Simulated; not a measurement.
**CH7ClGeOSi: a spread of methods and bases**

How do the results and run time of CH7ClGeOSi respond when the settings are drawn wide?

The runs use an electronic-structure code, Gaussian basis; the settings change from run to run.

### Step 1. The molecule

The geometry comes from an earlier relaxation with PBE0-D4 in a triple-zeta def2 set; it is a stationary point, not always the lowest conformer.

12 atoms, charge 0, spin multiplicity 1.

Atoms are counted from 1 here; the program's logs count them from 0.

Bond lengths: C1–O2 1.412 Å, C1–H6 1.095 Å, C1–H7 1.090 Å, C1–H8 1.096 Å, O2–Si3 1.636 Å, Si3–Cl4 2.049 Å, Si3–Ge5 2.381 Å, Si3–H9 1.489 Å, Ge5–H10 1.540 Å, Ge5–H11 1.537 Å, Ge5–H12 1.536 Å. Angles: O2–C1–H6 111.4°, O2–C1–H7 107.9°, O2–C1–H8 111.5°, H6–C1–H7 108.6°, H6–C1–H8 108.7°, H7–C1–H8 108.6°, C1–O2–Si3 123.3°, O2–Si3–Cl4 106.4°, O2–Si3–Ge5 112.3°, O2–Si3–H9 109.6°, Cl4–Si3–Ge5 108.6°, Cl4–Si3–H9 107.8°, Ge5–Si3–H9 111.8°, Si3–Ge5–H10 110.3°, Si3–Ge5–H11 110.3°, Si3–Ge5–H12 110.4°, H10–Ge5–H11 108.2°, H10–Ge5–H12 108.5° and more.

Coordinates:

```xyz
12

C     0.5438    1.7483    0.9675
O     1.0407    0.9625   -0.0946
Si    0.8353   -0.6577   -0.1855
Cl    2.1617   -1.3316   -1.5937
Ge   -1.3662   -1.2528   -0.8696
H    -0.5487    1.8198    0.9345
H     0.9606    2.7510    0.8671
H     0.8403    1.3422    1.9413
H     1.1970   -1.2817    1.1169
H    -2.4057   -0.6488    0.0934
H    -1.5341   -2.7804   -0.8589
H    -1.6477   -0.7259   -2.2845
```

### Step 2. revPBE0/ANO-RCC-VTZP

Set apart from the defaults: a grid of angular degree 23, D4 dispersion.

in.yaml reads:

```yaml
crystal:
  periodic: [false, false, false]
  atoms:
    - {symbol: C, position_ang: [0.543850, 1.748341, 0.967528]}
    - {symbol: O, position_ang: [1.040686, 0.962477, -0.094584]}
    - {symbol: Si, position_ang: [0.835323, -0.657712, -0.185467]}
    - {symbol: Cl, position_ang: [2.161696, -1.331626, -1.593748]}
    - {symbol: Ge, position_ang: [-1.366181, -1.252776, -0.869605]}
    - {symbol: H, position_ang: [-0.548703, 1.819789, 0.934496]}
    - {symbol: H, position_ang: [0.960608, 2.750998, 0.867080]}
    - {symbol: H, position_ang: [0.840347, 1.342208, 1.941270]}
    - {symbol: H, position_ang: [1.197013, -1.281745, 1.116865]}
    - {symbol: H, position_ang: [-2.405686, -0.648795, 0.093392]}
    - {symbol: H, position_ang: [-1.534147, -2.780444, -0.858924]}
    - {symbol: H, position_ang: [-1.647705, -0.725916, -2.284501]}
basis:
  gaussian: {orbitals: ANO-RCC-VTZP, final_grid: {core_spheres: 8, valence_spheres: 7, degree: 23}}
hamiltonian: {xc: {name: revPBE0}, dispersion: d4}
```

Command:

```sh
> dft run in.yaml --threads 2 --pin off --events-out ev --progress --plain --max-ram 20480MiB --backend cpu
```

What it wrote:

```text
Functional definition: revPBE0
  name "revPBE0"
  cite "Zhang & Yang, Phys. Rev. Lett. 80, 890 (1998) doi:10.1103/PhysRevLett.80.890"
  cite "Adamo & Barone, J. Chem. Phys. 110, 6158 (1999) doi:10.1063/1.478522"
  cite "Perdew, Burke & Ernzerhof, Phys. Rev. Lett. 77, 3865 (1996) doi:10.1103/PhysRevLett.77.3865"
  parameter a = 0.25
  parameter kappa = 1.245
  parameter beta = 0.06672455060314922
  exchange = (1 - a)*pbe_x(kappa = kappa, mu = beta*pi^2/3) + a*exact_x
  correlation = pbe_c(beta = beta)
2105 factors; their error is unknown
mean field evaluation 1: about -80758.3023 eV, gradient 5.1e1 eV
mean field evaluation 2: about -80750.8686 eV, gradient 8.1e1 eV
mean field evaluation 4: about -80763.0488 eV, gradient 3.6e0 eV
mean field evaluation 8: about -80763.0717 eV, gradient 6.8e-2 eV
mean field evaluation 16: about -80763.4073 eV, gradient 5.3e-5 eV
mean field -80763.40726590 eV, -2968.0004736182 hartree, gradient 5.3e-5 eV, S^2 0.000000; 0 other end points of the search recorded, 0 dependent functions left out
reference -80763.40734470 eV, -2968.0004765142 hartree; 42, 42 occupied and 227, 227 virtual orbitals, 2105 factors
Total energy: -80764.08132994 eV, -2968.0252450146 hartree
Relativity: scalar
```

Wall time 10 s (2 threads, shared host); peak memory 0.98 GiB.

### Step 3. SPW92/def2-TZVPD

Set apart from the defaults: high accuracy, the search for lower states set to light.

in.yaml, as its differences from that of step 2:

```diff
@@ -16,3 +16,6 @@
 basis:
-  gaussian: {orbitals: ANO-RCC-VTZP, final_grid: {core_spheres: 8, valence_spheres: 7, degree: 23}}
-hamiltonian: {xc: {name: revPBE0}, dispersion: d4}
+  gaussian: {orbitals: def2-TZVPD}
+hamiltonian: {xc: {name: SPW92}}
+accuracy: high
+scf: {lower_state_search: light}
+output: {forces: true}
```

Launched as before.

What it wrote, cut to the lines that bear on the results:

```text
Functional definition: SPW92
  name "SPW92"
  cite "Dirac, Proc. Camb. Phil. Soc. 26, 376 (1930) doi:10.1017/S0305004100016108"
  cite "Slater, Phys. Rev. 81, 385 (1951) doi:10.1103/PhysRev.81.385"
  cite "Perdew & Wang, Phys. Rev. B 45, 13244 (1992) doi:10.1103/PhysRevB.45.13244"
[...]
4668 factors; integrals over basis functions are off by at most 7.2e-9 eV
[...]
mean field -79937.18267297 eV, -2937.6372798630 hartree, gradient 3.7e-8 eV, S^2 0.000000; 0 other end points of the search recorded, 0 dependent functions left out
[...]
reference -79937.18267903 eV, -2937.6372800859 hartree; 42, 42 occupied and 241, 241 virtual orbitals, 4668 factors
Total energy: -79937.18267903 eV, -2937.6372800859 hartree
Atom 0 at     0.543850     1.748341     0.967528 Å, force     0.152657    -0.327336    -0.370531 eV/Å
Atom 1 at     1.040686     0.962477    -0.094584 Å, force    -0.010882     0.022342     0.048486 eV/Å
Atom 2 at     0.835323    -0.657712    -0.185467 Å, force    -0.235796     0.024753    -0.275379 eV/Å
Atom 3 at     2.161696    -1.331626    -1.593748 Å, force    -0.089431     0.066067     0.085956 eV/Å
Atom 4 at    -1.366181    -1.252776    -0.869605 Å, force     0.274376     0.083573     0.070765 eV/Å
Atom 5 at    -0.548703     1.819789     0.934496 Å, force    -0.340617     0.019180    -0.011673 eV/Å
Atom 6 at     0.960608     2.750998     0.867080 Å, force     0.125650     0.313367    -0.025244 eV/Å
Atom 7 at     0.840347     1.342208     1.941270 Å, force     0.096175    -0.135009     0.304253 eV/Å
Atom 8 at     1.197013    -1.281745     1.116865 Å, force     0.059796    -0.060142     0.179430 eV/Å
Atom 9 at    -2.405686    -0.648795     0.093392 Å, force    -0.022706     0.014593     0.024028 eV/Å
Atom 10 at    -1.534147    -2.780444    -0.858924 Å, force    -0.004602    -0.032892     0.004127 eV/Å
Atom 11 at    -1.647705    -0.725916    -2.284501 Å, force    -0.004620     0.011504    -0.034218 eV/Å
Dipole moment:    -0.245109     0.177488     0.351715 e Å
```

It took 40 s on 2 threads, shared host; peak memory 2.2 GiB.

Largest force 0.517 eV/Å, dipole 2.23 D.

### Step 4. HSE06/def2-mTZVP

This run has D4 dispersion.

in.yaml, as its differences from that of step 3:

```diff
@@ -16,6 +16,3 @@
 basis:
-  gaussian: {orbitals: def2-TZVPD}
-hamiltonian: {xc: {name: SPW92}}
-accuracy: high
-scf: {lower_state_search: light}
-output: {forces: true}
+  gaussian: {orbitals: def2-mTZVP}
+hamiltonian: {xc: {name: HSE06}, dispersion: d4}
```

Same command.

What it wrote, cut to the lines that bear on the results:

```text
Functional definition: HSE06
  name "HSE06"
  cite "Heyd, Scuseria & Ernzerhof, J. Chem. Phys. 118, 8207 (2003) doi:10.1063/1.1564060"
  cite "Krukau, Vydrov, Izmaylov & Scuseria, J. Chem. Phys. 125, 224106 (2006) doi:10.1063/1.2404663"
  cite "Heyd & Scuseria, J. Chem. Phys. 120, 7274 (2004) doi:10.1063/1.1668634"
  cite "Ernzerhof & Perdew, J. Chem. Phys. 109, 3313 (1998) doi:10.1063/1.476928"
  cite "Perdew, Burke & Ernzerhof, Phys. Rev. Lett. 77, 3865 (1996) doi:10.1103/PhysRevLett.77.3865"
  parent pbe
[...]
  # The whole range is PBE's own exchange, as in plane waves. The composition of these papers is wPBEh.
[...]
1349 factors; integrals over basis functions are off by at most 1.1e-3 eV
150 factors; integrals over basis functions are off by at most 3.5e-7 eV
[...]
mean field -80101.35586793 eV, -2943.6705334975 hartree, gradient 3.7e-5 eV, S^2 0.000000; 0 other end points of the search recorded, 0 dependent functions left out
reference -80101.35591786 eV, -2943.6705353323 hartree; 42, 42 occupied and 102, 102 virtual orbitals, 1349 factors
Total energy: -80101.59845436 eV, -2943.6794483841 hartree
```

It took 8.1 s on 2 threads, shared host.

### Step 5. SVWN5/def2-TZVPD

Options: high accuracy.

in.yaml, as its differences from that of step 4:

```diff
@@ -16,3 +16,4 @@
 basis:
-  gaussian: {orbitals: def2-mTZVP}
-hamiltonian: {xc: {name: HSE06}, dispersion: d4}
+  gaussian: {orbitals: def2-TZVPD}
+hamiltonian: {xc: {name: SVWN5}}
+accuracy: high
```

Launched as before.

What it wrote:

```text
Functional definition: SVWN5
  name "SVWN5"
  cite "Dirac, Proc. Camb. Phil. Soc. 26, 376 (1930) doi:10.1017/S0305004100016108"
  cite "Slater, Phys. Rev. 81, 385 (1951) doi:10.1103/PhysRev.81.385"
  cite "Vosko, Wilk & Nusair, Can. J. Phys. 58, 1200 (1980) doi:10.1139/p80-159"
  exchange = slater_x
  correlation = vwn5_c
4668 factors; integrals over basis functions are off by at most 7.2e-9 eV
mean field evaluation 1: about -79928.9294 eV, gradient 7.0e1 eV
mean field evaluation 2: about -79882.2345 eV, gradient 1.6e2 eV
mean field evaluation 4: about -79937.7071 eV, gradient 1.3e1 eV
mean field evaluation 8: about -79937.9692 eV, gradient 9.6e-1 eV
mean field evaluation 16: about -79937.9711 eV, gradient 1.5e-4 eV
mean field -79937.97109689 eV, -2937.6662539077 hartree, gradient 3.7e-8 eV, S^2 0.000000; 0 other end points of the search recorded, 0 dependent functions left out
reference -79937.97110293 eV, -2937.6662541298 hartree; 42, 42 occupied and 241, 241 virtual orbitals, 4668 factors
Total energy: -79937.97110293 eV, -2937.6662541298 hartree
```

Wall time 47 s (2 threads, shared host); peak memory 2.2 GiB.

### Step 6. BLYP/cc-pVDZ

in.yaml, as its differences from that of step 5:

```diff
@@ -16,4 +16,3 @@
 basis:
-  gaussian: {orbitals: def2-TZVPD}
-hamiltonian: {xc: {name: SVWN5}}
-accuracy: high
+  gaussian: {orbitals: cc-pVDZ}
+hamiltonian: {xc: {name: BLYP}}
```

Launched as before.

What it wrote:

```text
Functional definition: BLYP
  name "BLYP"
  cite "Becke, Phys. Rev. A 38, 3098 (1988) doi:10.1103/PhysRevA.38.3098"
  cite "Lee, Yang & Parr, Phys. Rev. B 37, 785 (1988) doi:10.1103/PhysRevB.37.785"
  parameter beta = 0.0042
  parameter a = 0.04918
  parameter b = 0.132
  parameter c = 0.2533
  parameter d = 0.349
  exchange = b88_x(beta = beta)
  correlation = lyp_c(a = a, b = b, c = c, d = d)
1598 factors; their error is unknown
mean field evaluation 1: about -80110.6099 eV, gradient 5.6e1 eV
mean field evaluation 2: about -80080.9875 eV, gradient 1.3e2 eV
mean field evaluation 4: about -80117.2711 eV, gradient 9.7e0 eV
mean field evaluation 8: about -80117.4606 eV, gradient 1.2e-1 eV
mean field evaluation 16: about -80117.4101 eV, gradient 8.9e-5 eV
mean field -80117.41008372 eV, -2944.2605150456 hartree, gradient 8.9e-5 eV, S^2 0.000000; 0 other end points of the search recorded, 0 dependent functions left out
reference -80117.41048258 eV, -2944.2605297037 hartree; 42, 42 occupied and 84, 84 virtual orbitals, 1598 factors
Total energy: -80117.41048258 eV, -2944.2605297037 hartree
```

Run time: 4.5 s. Hardware: 2 threads, shared host.

### Step 7. rPW86-PBE/def2-TZVP

in.yaml, as its differences from that of step 6:

```diff
@@ -16,3 +16,4 @@
 basis:
-  gaussian: {orbitals: cc-pVDZ}
-hamiltonian: {xc: {name: BLYP}}
+  gaussian: {orbitals: def2-TZVP}
+hamiltonian: {xc: {name: rPW86-PBE}}
+output: {forces: true}
```

The command is unchanged.

What it wrote, cut to the lines that bear on the results:

```text
Functional definition: rPW86-PBE
  name "rPW86-PBE"
  cite "Murray, Lee & Langreth, J. Chem. Theory Comput. 5, 2754 (2009) doi:10.1021/ct900365q"
  cite "Perdew, Burke & Ernzerhof, Phys. Rev. Lett. 77, 3865 (1996) doi:10.1103/PhysRevLett.77.3865"
  parent pbe
[...]
1505 factors; their error is unknown
[...]
mean field -80167.78174893 eV, -2946.1116395990 hartree, gradient 5.2e-5 eV, S^2 0.000000; 0 other end points of the search recorded, 0 dependent functions left out
[...]
reference -80167.78187921 eV, -2946.1116443869 hartree; 42, 42 occupied and 184, 184 virtual orbitals, 1505 factors
Total energy: -80167.78187921 eV, -2946.1116443869 hartree
Atom 0 at     0.543850     1.748341     0.967528 Å, force    -0.194291     0.382731     0.442997 eV/Å
Atom 1 at     1.040686     0.962477    -0.094584 Å, force     0.346712     0.240398    -0.509972 eV/Å
Atom 2 at     0.835323    -0.657712    -0.185467 Å, force    -0.160968    -0.472999     0.180655 eV/Å
Atom 3 at     2.161696    -1.331626    -1.593748 Å, force     0.324065    -0.166144    -0.327890 eV/Å
Atom 4 at    -1.366181    -1.252776    -0.869605 Å, force     0.001144    -0.012644     0.007730 eV/Å
Atom 5 at    -0.548703     1.819789     0.934496 Å, force    -0.151442     0.032883     0.019957 eV/Å
Atom 6 at     0.960608     2.750998     0.867080 Å, force     0.044367     0.147254     0.005852 eV/Å
Atom 7 at     0.840347     1.342208     1.941270 Å, force     0.030151    -0.034035     0.152684 eV/Å
Atom 8 at     1.197013    -1.281745     1.116865 Å, force     0.021693    -0.047000     0.104616 eV/Å
Atom 9 at    -2.405686    -0.648795     0.093392 Å, force    -0.153704     0.065178     0.108596 eV/Å
Atom 10 at    -1.534147    -2.780444    -0.858924 Å, force    -0.049008    -0.192888    -0.006233 eV/Å
Atom 11 at    -1.647705    -0.725916    -2.284501 Å, force    -0.058718     0.057266    -0.178992 eV/Å
Dipole moment:    -0.212388     0.185695     0.339655 e Å
```

Wall time 20 s (2 threads, shared host).

Largest force 0.662 eV/Å, dipole 2.12 D.

(Continued in part 2 of 2.)
